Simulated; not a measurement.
**CH₆BFGeSi: one molecule under many settings**

Aim: run CH₆BFGeSi under a spread of inputs, and see what each costs and gives.

Program: an electronic-structure code, Gaussian basis. Level of theory: the settings change from run to run. These are calculated values, not measurements.

## (1) The geometry

The geometry comes from an earlier relaxation with PBE0-D4 in a triple-zeta def2 set; it is a stationary point, not always the lowest conformer.

11 atoms, charge 0, spin multiplicity 1.

Atoms are counted from 1 here; the program's logs count them from 0.

Bond lengths: F1–Ge2 1.753 Å, Ge2–Si3 2.395 Å, Ge2–B4 1.970 Å, Ge2–C5 2.367 Å, Si3–H6 1.484 Å, Si3–H7 1.485 Å, Si3–H8 1.484 Å, B4–C5 1.456 Å, B4–H9 1.186 Å, C5–H10 1.092 Å, C5–H11 1.090 Å. Angles: F1–Ge2–Si3 102.5°, F1–Ge2–B4 118.0°, F1–Ge2–C5 128.4°, Si3–Ge2–B4 133.4°, Si3–Ge2–C5 98.9°, B4–Ge2–C5 37.9°, Ge2–Si3–H6 107.7°, Ge2–Si3–H7 108.7°, Ge2–Si3–H8 109.8°, H6–Si3–H7 109.9°, H6–Si3–H8 110.0°, H7–Si3–H8 110.6°, Ge2–B4–C5 86.0°, Ge2–B4–H9 129.9°, C5–B4–H9 135.0°, Ge2–C5–B4 56.1°, Ge2–C5–H10 80.8°, Ge2–C5–H11 147.2° and more.

Coordinates:

```xyz
11
charge 0, multiplicity 1
F    -2.0987   -1.2796    0.5904
Ge   -0.9036   -0.0003    0.4967
Si    1.0747   -1.0805    1.3068
B    -1.2184    1.4668   -0.7797
C     0.0056    1.0255   -1.4325
H     0.8527   -1.4164    2.7353
H     2.2175   -0.1410    1.1797
H     1.3272   -2.3174    0.5272
H    -2.2376    1.9486   -1.1474
H     0.9335    0.7318   -0.9383
H     0.1125    1.0054   -2.5174
```

## (2) HF/def2-mTZVP

File in.yaml:

```yaml
crystal:
  periodic: [false, false, false]
  atoms:
    - {symbol: F, position_ang: [-2.098743, -1.279574, 0.590377]}
    - {symbol: Ge, position_ang: [-0.903599, -0.000264, 0.496663]}
    - {symbol: Si, position_ang: [1.074659, -1.080471, 1.306776]}
    - {symbol: B, position_ang: [-1.218420, 1.466843, -0.779727]}
    - {symbol: C, position_ang: [0.005552, 1.025530, -1.432548]}
    - {symbol: H, position_ang: [0.852686, -1.416367, 2.735259]}
    - {symbol: H, position_ang: [2.217458, -0.140971, 1.179695]}
    - {symbol: H, position_ang: [1.327194, -2.317400, 0.527165]}
    - {symbol: H, position_ang: [-2.237601, 1.948550, -1.147407]}
    - {symbol: H, position_ang: [0.933485, 0.731780, -0.938336]}
    - {symbol: H, position_ang: [0.112528, 1.005444, -2.517417]}
basis:
  gaussian: {orbitals: def2-mTZVP}
hamiltonian: {xc: {name: HF}}
output: {forces: true}
```

Run with:

```sh
$ dft run in.yaml --threads 4 --pin off --events-out ev --progress --plain --max-ram 10444MiB
```

Output, cut to the lines that bear on the results:

```text
Functional definition: HF
  name "HF"
  cite "Fock, Z. Phys. 61, 126 (1930) doi:10.1007/BF01340294"
  parent pbe
[...]
1235 factors; integrals over basis functions are off by at most 1.2e-3 eV
[...]
mean field -68839.31122477 eV, -2529.7980265491 hartree, gradient 1.8e-5 eV, S^2 0.000000; 0 other end points of the search recorded, 0 dependent functions left out
[...]
reference -68839.31122477 eV, -2529.7980265491 hartree; 36, 36 occupied and 97, 97 virtual orbitals, 1235 factors
Total energy: -68839.31122477 eV, -2529.7980265491 hartree
Atom 0 at    -2.098743    -1.279574     0.590377 Å, force     0.341803     0.422505     0.013755 eV/Å
Atom 1 at    -0.903599    -0.000264     0.496663 Å, force    -0.476819    -0.603664    -0.047467 eV/Å
Atom 2 at     1.074659    -1.080471     1.306776 Å, force     0.298476    -0.194373     0.290403 eV/Å
Atom 3 at    -1.218420     1.466843    -0.779727 Å, force    -0.151988     0.254844    -0.043294 eV/Å
Atom 4 at     0.005552     1.025530    -1.432548 Å, force     0.324529    -0.161555    -0.256130 eV/Å
Atom 5 at     0.852686    -1.416367     2.735259 Å, force     0.067164     0.039682    -0.224559 eV/Å
Atom 6 at     2.217458    -0.140971     1.179695 Å, force    -0.185178    -0.175814     0.020943 eV/Å
Atom 7 at     1.327194    -2.317400     0.527165 Å, force    -0.044238     0.220704     0.123297 eV/Å
Atom 8 at    -2.237601     1.948550    -1.147407 Å, force     0.248675    -0.088567     0.015586 eV/Å
Atom 9 at     0.933485     0.731780    -0.938336 Å, force    -0.381349     0.294894    -0.300617 eV/Å
Atom 10 at     0.112528     1.005444    -2.517417 Å, force    -0.041076    -0.008657     0.408083 eV/Å
Dipole moment:     0.499508     0.039042     0.187308 e Å
```

Run time: 1.1 s. Hardware: 4 threads of Intel Xeon Platinum 8488C, shared host; peak memory 0.47 GiB.

Largest force 0.771 eV/Å, dipole 2.57 D.

## (3) B2GP-PLYP/6-31G*

Set apart from the defaults: multiplicity 3.

in.yaml, as its differences from that of step 2:

```diff
@@ -15,4 +15,5 @@
 basis:
-  gaussian: {orbitals: def2-mTZVP}
-hamiltonian: {xc: {name: HF}}
+  gaussian: {orbitals: "6-31G*"}
+magnetization: {spin_polarized: true, initial_magnetization: 2}
+hamiltonian: {xc: {name: B2GP-PLYP}}
 output: {forces: true}
```

The command is unchanged.

Output, cut to the lines that bear on the results:

```text
Functional definition: B2GP-PLYP
  name "B2GP-PLYP"
  cite "Karton, Tarnopolsky, Lamère, Schatz & Martin, J. Phys. Chem. A 112, 12868 (2008) doi:10.1021/jp801805p"
  cite "Becke, Phys. Rev. A 38, 3098 (1988) doi:10.1103/PhysRevA.38.3098"
  cite "Lee, Yang & Parr, Phys. Rev. B 37, 785 (1988) doi:10.1103/PhysRevB.37.785"
[...]
1075 factors; integrals over basis functions are off by at most 7.5e-4 eV
[...]
mean field -68879.51898461 eV, -2531.2756344694 hartree, gradient 7.7e-6 eV, S^2 2.021356; 3 other end points of the search recorded, 0 dependent functions left out
17 core orbitals not correlated: weight in the atoms' cores, before any rotation towards them, 1.000 or more for the frozen orbitals, at most 0.000 for the correlated occupied ones
reference -68879.51911485 eV, -2531.2756392559 hartree; 20, 18 occupied and 74, 76 virtual orbitals, 1075 factors
[...]
Atom 1 at    -0.903599    -0.000264     0.496663 Å, force    -0.352970    -1.818661     4.410652 eV/Å
Atom 2 at     1.074659    -1.080471     1.306776 Å, force    -0.472044     0.139335    -0.244440 eV/Å
Atom 3 at    -1.218420     1.466843    -0.779727 Å, force    -0.801949    -0.268640    -1.264921 eV/Å
Atom 4 at     0.005552     1.025530    -1.432548 Å, force     1.854433     1.925800    -2.337491 eV/Å
Atom 5 at     0.852686    -1.416367     2.735259 Å, force     0.064473    -0.026400    -0.127947 eV/Å
Atom 6 at     2.217458    -0.140971     1.179695 Å, force     0.020195    -0.051160    -0.009276 eV/Å
Atom 7 at     1.327194    -2.317400     0.527165 Å, force     0.238203    -0.103734     0.073468 eV/Å
Atom 8 at    -2.237601     1.948550    -1.147407 Å, force     0.208477     0.365000     0.147233 eV/Å
Atom 9 at     0.933485     0.731780    -0.938336 Å, force    -0.248030     0.122670    -0.196721 eV/Å
Atom 10 at     0.112528     1.005444    -2.517417 Å, force    -0.017525    -0.146552    -0.195218 eV/Å
Dipole moment:     0.462161     0.390718    -0.423022 e Å
```

Wall time 8.5 s (4 threads of Intel Xeon Platinum 8488C, shared host); peak memory 0.47 GiB.

Largest force 4.784 eV/Å, dipole 3.55 D, ⟨S²⟩ 2.021.

## (4) PBEsol/def2-TZVPP

Set apart from the defaults: D4 dispersion.

in.yaml, as its differences from that of step 3:

```diff
@@ -15,5 +15,4 @@
 basis:
-  gaussian: {orbitals: "6-31G*"}
-magnetization: {spin_polarized: true, initial_magnetization: 2}
-hamiltonian: {xc: {name: B2GP-PLYP}}
+  gaussian: {orbitals: def2-TZVPP}
+hamiltonian: {xc: {name: PBEsol}, dispersion: d4}
 output: {forces: true}
```

Launched as before.

Output, cut to the lines that bear on the results:

```text
Functional definition: PBEsol
  name "PBEsol"
  cite "Perdew et al., Phys. Rev. Lett. 100, 136406 (2008) doi:10.1103/PhysRevLett.100.136406"
  cite "Perdew, Burke & Ernzerhof, Phys. Rev. Lett. 77, 3865 (1996) doi:10.1103/PhysRevLett.77.3865"
  parent pbesol
[...]
1505 factors; their error is unknown
[...]
mean field -68835.55705090 eV, -2529.6600632044 hartree, gradient 3.2e-5 eV, S^2 0.000000; 0 other end points of the search recorded, 0 dependent functions left out
[...]
reference -68835.55709970 eV, -2529.6600649975 hartree; 36, 36 occupied and 231, 231 virtual orbitals, 1505 factors
Total energy: -68835.64579232 eV, -2529.6633243912 hartree
Atom 0 at    -2.098743    -1.279574     0.590377 Å, force    -0.195697    -0.221222     0.002807 eV/Å
Atom 1 at    -0.903599    -0.000264     0.496663 Å, force     0.209218     0.227668     0.065990 eV/Å
Atom 2 at     1.074659    -1.080471     1.306776 Å, force    -0.170892     0.098869    -0.119612 eV/Å
Atom 3 at    -1.218420     1.466843    -0.779727 Å, force     0.046644    -0.033145     0.052070 eV/Å
Atom 4 at     0.005552     1.025530    -1.432548 Å, force    -0.185700     0.067609     0.144563 eV/Å
Atom 5 at     0.852686    -1.416367     2.735259 Å, force    -0.036326    -0.042922     0.194074 eV/Å
Atom 6 at     2.217458    -0.140971     1.179695 Å, force     0.162024     0.127984    -0.014730 eV/Å
Atom 7 at     1.327194    -2.317400     0.527165 Å, force     0.043849    -0.178604    -0.100739 eV/Å
Atom 8 at    -2.237601     1.948550    -1.147407 Å, force    -0.219118     0.091051    -0.052366 eV/Å
Atom 9 at     0.933485     0.731780    -0.938336 Å, force     0.308141    -0.146157     0.166093 eV/Å
Atom 10 at     0.112528     1.005444    -2.517417 Å, force     0.037856     0.008871    -0.338150 eV/Å
Dipole moment:     0.444945     0.017704     0.106199 e Å
```

Wall time 2 s (4 threads of Intel Xeon Platinum 8488C, shared host); peak memory 0.47 GiB.

Largest force 0.379 eV/Å, dipole 2.20 D.

## (5) r2SCANh/ANO-RCC-VTZP

This run has multiplicity 3, atoms shaken by 0.08 Å, density fitting with def2-universal-jkfit, a grid of angular degree 47.

File in.yaml:

```yaml
crystal:
  periodic: [false, false, false]
  atoms:
    - {symbol: F, position_ang: [-2.063558, -1.244161, 0.607548]}
    - {symbol: Ge, position_ang: [-0.934433, -0.101502, 0.581025]}
    - {symbol: Si, position_ang: [1.173593, -1.074303, 1.290186]}
    - {symbol: B, position_ang: [-1.143554, 1.420085, -0.823535]}
    - {symbol: C, position_ang: [-0.117825, 1.083871, -1.525964]}
    - {symbol: H, position_ang: [0.908682, -1.510835, 2.828410]}
    - {symbol: H, position_ang: [2.111882, -0.070717, 1.304759]}
    - {symbol: H, position_ang: [1.266983, -2.330612, 0.403961]}
    - {symbol: H, position_ang: [-2.292618, 1.964412, -1.093209]}
    - {symbol: H, position_ang: [0.854269, 0.759542, -0.828992]}
    - {symbol: H, position_ang: [0.057830, 1.022586, -2.525136]}
basis:
  gaussian: {orbitals: ANO-RCC-VTZP, fitting: {mean_field: def2-universal-jkfit}, final_grid: {core_spheres: 20, valence_spheres: 16, degree: 47}}
magnetization: {spin_polarized: true, initial_magnetization: 2}
hamiltonian: {xc: {name: r2SCANh}}
```

Same command.

Output, cut to the lines that bear on the results:

```text
Functional definition: r2SCANh
  name "r2SCANh"
  cite "Bursch, Neugebauer, Ehlert & Grimme, J. Chem. Phys. 156, 134105 (2022) doi:10.1063/5.0086040"
  cite "Furness, Kaplan, Ning, Perdew & Sun, J. Phys. Chem. Lett. 11, 8208 (2020) doi:10.1021/acs.jpclett.0c02405"
  cite "Furness, Kaplan, Ning, Perdew & Sun, J. Phys. Chem. Lett. 11, 9248 (2020) doi:10.1021/acs.jpclett.0c03077"
  parent r2scan
[...]
729 factors; integrals over basis functions are off by at most 9.2e-1 eV
[...]
mean field -69530.25423490 eV, -2555.1897138335 hartree, gradient 5.5e-5 eV, S^2 2.015724; 2 other end points of the search recorded, 0 dependent functions left out
reference -69530.25426891 eV, -2555.1897150834 hartree; 37, 35 occupied and 214, 216 virtual orbitals, 729 factors
Total energy: -69530.25426891 eV, -2555.1897150834 hartree
Relativity: scalar
```

It took 16 s on 4 threads of Intel Xeon Platinum 8488C, shared host; peak memory 0.93 GiB.

⟨S²⟩ 2.016.

[end of part 1 of 2]
